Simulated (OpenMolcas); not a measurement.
**Sc²⁺ among point charges: CASSCF levels and susceptibility**

How does a field of 6 point charges split the states of Sc²⁺, and what χT follows?

The numbers are computed with OpenMolcas 26.06 (state-averaged CASSCF, spin-orbit coupling by RASSI with atomic mean-field integrals), except any that are marked as measured or tabulated.

1 further run of the same task is left out (it didn't finish).

### 1 What is computed

- Species: Sc²⁺ (scandium, Z = 21, 19 electrons)
- Basis: ANO-RCC-VDZP [5s4p2d1f], 34 functions
- Scalar Hamiltonian: DKH2, point nucleus
- Inactive shells: 1s 2s 2p 3s 3p
- Active space: 1 electron in 5 orbitals (3d)
- Some configurations of this space: 3d
- Orbitals: optimised for each spin and parity, averaged over all roots

The outer shells:

3d
```
3d [↑ ][  ][  ][  ][  ]
```

The ion sits among 6 point charges of -1.5 e arranged as a tetragonal octahedron (D4h), 2.16 Å from the ion, with the axial distance 2.592 Å. The active orbitals were held to one l.

The work runs as a chain of OpenMolcas steps in one folder; each step below is one input file. Labels, J, g values, rates, χT and fits are worked out afterwards by a script from the matrices that RASSI stores. The input lists half of the charges; inversion (Group=XYZ) makes the rest.

### 2 One- and two-electron integrals

Input file a.inp:

```
&GATEWAY
Coord
1

Sc 0.0 0.0 0.0
Basis=ANO-RCC-VDZP
Group=XYZ
NoMove
AngMom=0.0 0.0 0.0
AMFI
XField
3 Angstrom 0
2.160000 0.000000 0.000000 -1.500000
0.000000 2.160000 0.000000 -1.500000
0.000000 0.000000 2.592000 -1.500000
&SEWARD
```

Run with:

```sh
$ OMP_NUM_THREADS=1 MOLCAS_MEM=1689 MOLCAS_PROJECT=a pymolcas a.inp > a.log
```

Output:

```text
Basis set label: SC.ANO-RCC...5S4P2D1F.

      Electronic valence basis set:
      ------------------
      Associated Effective Charge  21.000000 au
      Associated Actual Charge     21.000000 au
      Nuclear Model: Point charge

      Shell  nPrim  nBasis  Cartesian Spherical Contaminant
         s      21       5        X
         p      15       4        X
         d      10       2                 X
         f       6       1                 X
                  Relativistic Douglas-Kroll-Hess integrals:
                    - DKH order of Hamiltonian: 2
                    - DKH order of Properties : 0
                  Atomic mean-field integrals
```

### 3 Reference wave functions, doublets of even parity, 5 roots

Input file a.inp:

```
&RASSCF
FileOrb=start.orb
Symmetry=1
Spin=2
nActEl=1 0 0
Inactive=3 6
Ras2=5 0
CIRoot=5 5 1
SDav=5
CIMx=300
Iter=120 100
PrWF=0.3
OrbListing=Nothing
MaxOrb=0
SupSym
1
10 4 5 6 7 8 11 12 13 14 15
0
>>> COPY $Project.JobIph JOB001
```

start.orb holds the contracted functions of the basis, ordered by shell, or the orbitals of the step before.

Output, shortened:

```text
[...]
      Number of active orbitals                  5
[...]
      Spin quantum number                      0.5
[...]
      Active orbitals                            5   0
[...]
      Number of CSFs                             5
      Number of root(s) required                 5
[...]
      Convergence after  7 iterations
[...]
      Natural orbitals and occupation numbers for root  1
      sym 1:   0.000000   1.000000  -0.000000   0.000000   0.000000
      Natural orbitals and occupation numbers for root  2
      sym 1:   0.000000  -0.000000   1.000000   0.000000   0.000000
      Natural orbitals and occupation numbers for root  3
      sym 1:   1.000000   0.000000   0.000000   0.000000   0.000000
::    RASSCF root number  1 Total energy:   -766.82436203
::    RASSCF root number  2 Total energy:   -766.82436203
::    RASSCF root number  3 Total energy:   -766.80705804
::    RASSCF root number  4 Total energy:   -766.79495163
::    RASSCF root number  5 Total energy:   -766.75986570
```

### 4 RASSI: spin-orbit coupling between the states

Input file a.inp:

```
&RASSI
NrOfJobIphs=1 5
1 2 3 4 5
IphNames
JOB001
EJob
SpinOrbit
DIPRint=1.0
SOCoupling=1000.0
Subsets=2
Property=9
'ANGMOM' 1 'ANGMOM' 2 'ANGMOM' 3 'MLTPL  1' 1 'MLTPL  1' 2 'MLTPL  1' 3
'AMFI' 1 'AMFI' 2 'AMFI' 3
SOProperty=3
'ANGMOM' 1 'ANGMOM' 2 'ANGMOM' 3
```

Run with:

```sh
$ OMP_NUM_THREADS=1 MOLCAS_MEM=1689 MOLCAS_PROJECT=a pymolcas a.inp > a.log
```

Output, shortened:

```text
SPIN-FREE ENERGIES:
  (Shifted by EMIN (a.u.) =       -766.8243620331)
 SF State       Relative EMIN(au)   Rel lowest level(eV)    D:o, cm**(-1)      L_eff
     1             0.0000000000        0.0000000000              0.0000         2.0
     2             0.0000000000        0.0000000000              0.0000         2.0
     3             0.0173039971        0.4708657482           3797.7884         2.0
     4             0.0294104031        0.8002978376           6454.8374         2.0
     5             0.0644963336        1.7550346443          14155.3090         2.0
     Dipole printing threshold changed to   1.00000000E+00
Eigenvalues of complex Hamiltonian:
   -----------------------------------
  (Shifted by EMIN (a.u.) =       -766.8243620331)
 SO State       Relative EMIN(au)   Rel lowest level(eV)    D:o, cm**(-1)     J-value
     1            -0.0001627892        0.0000000000              0.0000         1.9
     2            -0.0001627892        0.0000000000              0.0000         1.9
     3             0.0001531618        0.0085974644             69.3432         1.9
     4             0.0001531618        0.0085974644             69.3432         1.9
     5             0.0173043987        0.4753063978           3833.6046         1.2
     6             0.0173043987        0.4753063978           3833.6046         1.2
     7             0.0294161193        0.8048831058           6491.8201         2.1
     8             0.0294161193        0.8048831058           6491.8201         2.1
     9             0.0644998431        1.7595598645          14191.8074         1.2
    10             0.0644998431        1.7595598645          14191.8074         1.2
Weights of the five most important spin-orbit-free states for each spin-orbit state.
[...]
```

Time for these steps: 1.3 s (1 thread, shared host).

Spin-free states, with their symmetry labels:

```
state  degeneracy  E (cm-1)  free-ion L (%)
   2E           2         0         D (100)
  2B2           1      3798         D (100)
  2A1           1      6455         D (100)
  2B1           1     14155         D (100)
```

With spin-orbit coupling:

| E (cm-1) | Degeneracy | Label | 2S+1 | g |
| --- | --- | --- | --- | --- |
| 0.0 | 2 | E1/2 | 2 | 0.00 0.07 0.07 |
| 69.3 | 2 | E3/2 | 2 | 0.03 0.03 4.00 |
| 3834 | 2 | E3/2 | 2 | 1.94 2.04 2.04 |
| 6492 | 2 | E1/2 | 2 | 2.00 2.07 2.07 |
| 14192 | 2 | E3/2 | 2 | 2.01 2.01 2.06 |

Principal g values are given for doublets only; a zero marks a field direction without first-order Zeeman splitting.

Powder χT (cm³ K/mol): 0.01 at 2 K, 0.02 at 5 K, 0.05 at 10 K, 0.10 at 20 K, 0.25 at 50 K, 0.37 at 100 K, 0.42 at 150 K, 0.45 at 200 K, 0.47 at 250 K, 0.48 at 300 K.

Orbitals of the lowest block (energies include the constant potential of the surroundings):

```
shell     space  energy (hartree)  mean occupation  ⟨r²⟩ (bohr²)
   1s  inactive         -165.3286            2.000       0.00713
   2s  inactive          -17.7640            2.000         0.137
   2p  inactive          -14.1907            6.000         0.115
   3s  inactive           -1.0807            2.000          1.33
   3p  inactive           -0.0686            6.000          1.59
   3d      RAS2                              1.000          3.79
```

### 5 Outcome

| quantity | value |
| --- | --- |
| method | CASSCF |
| spin-free ground state | 2E, 2-fold in its orbital part |
| first state of the same spin within the active space | 2B2 at 3800 cm⁻¹ |
| lowest level | 2-fold E1/2, g = 0.00, 0.07, 0.07 |
| next level | 69.3 cm⁻¹ |
| χT at 300 K | 0.48 cm³ K/mol |
| effective moment at 300 K | 1.97 μB |

What this shows: The spin-free ground state (2E) comes to 100 % from free-ion D terms and keeps the highest spin of the shell. χT at 300 K is 0.48, against 0.38 cm³ K/mol for the spin alone, so orbital moment adds to it. The field of point charges can differ much from that of real complexes. Point charges carry no covalency, so the field is a model and not that of real ligands.

Cost: the OpenMolcas run behind this needed 1.3 s of wall time on one thread (processor not recorded).
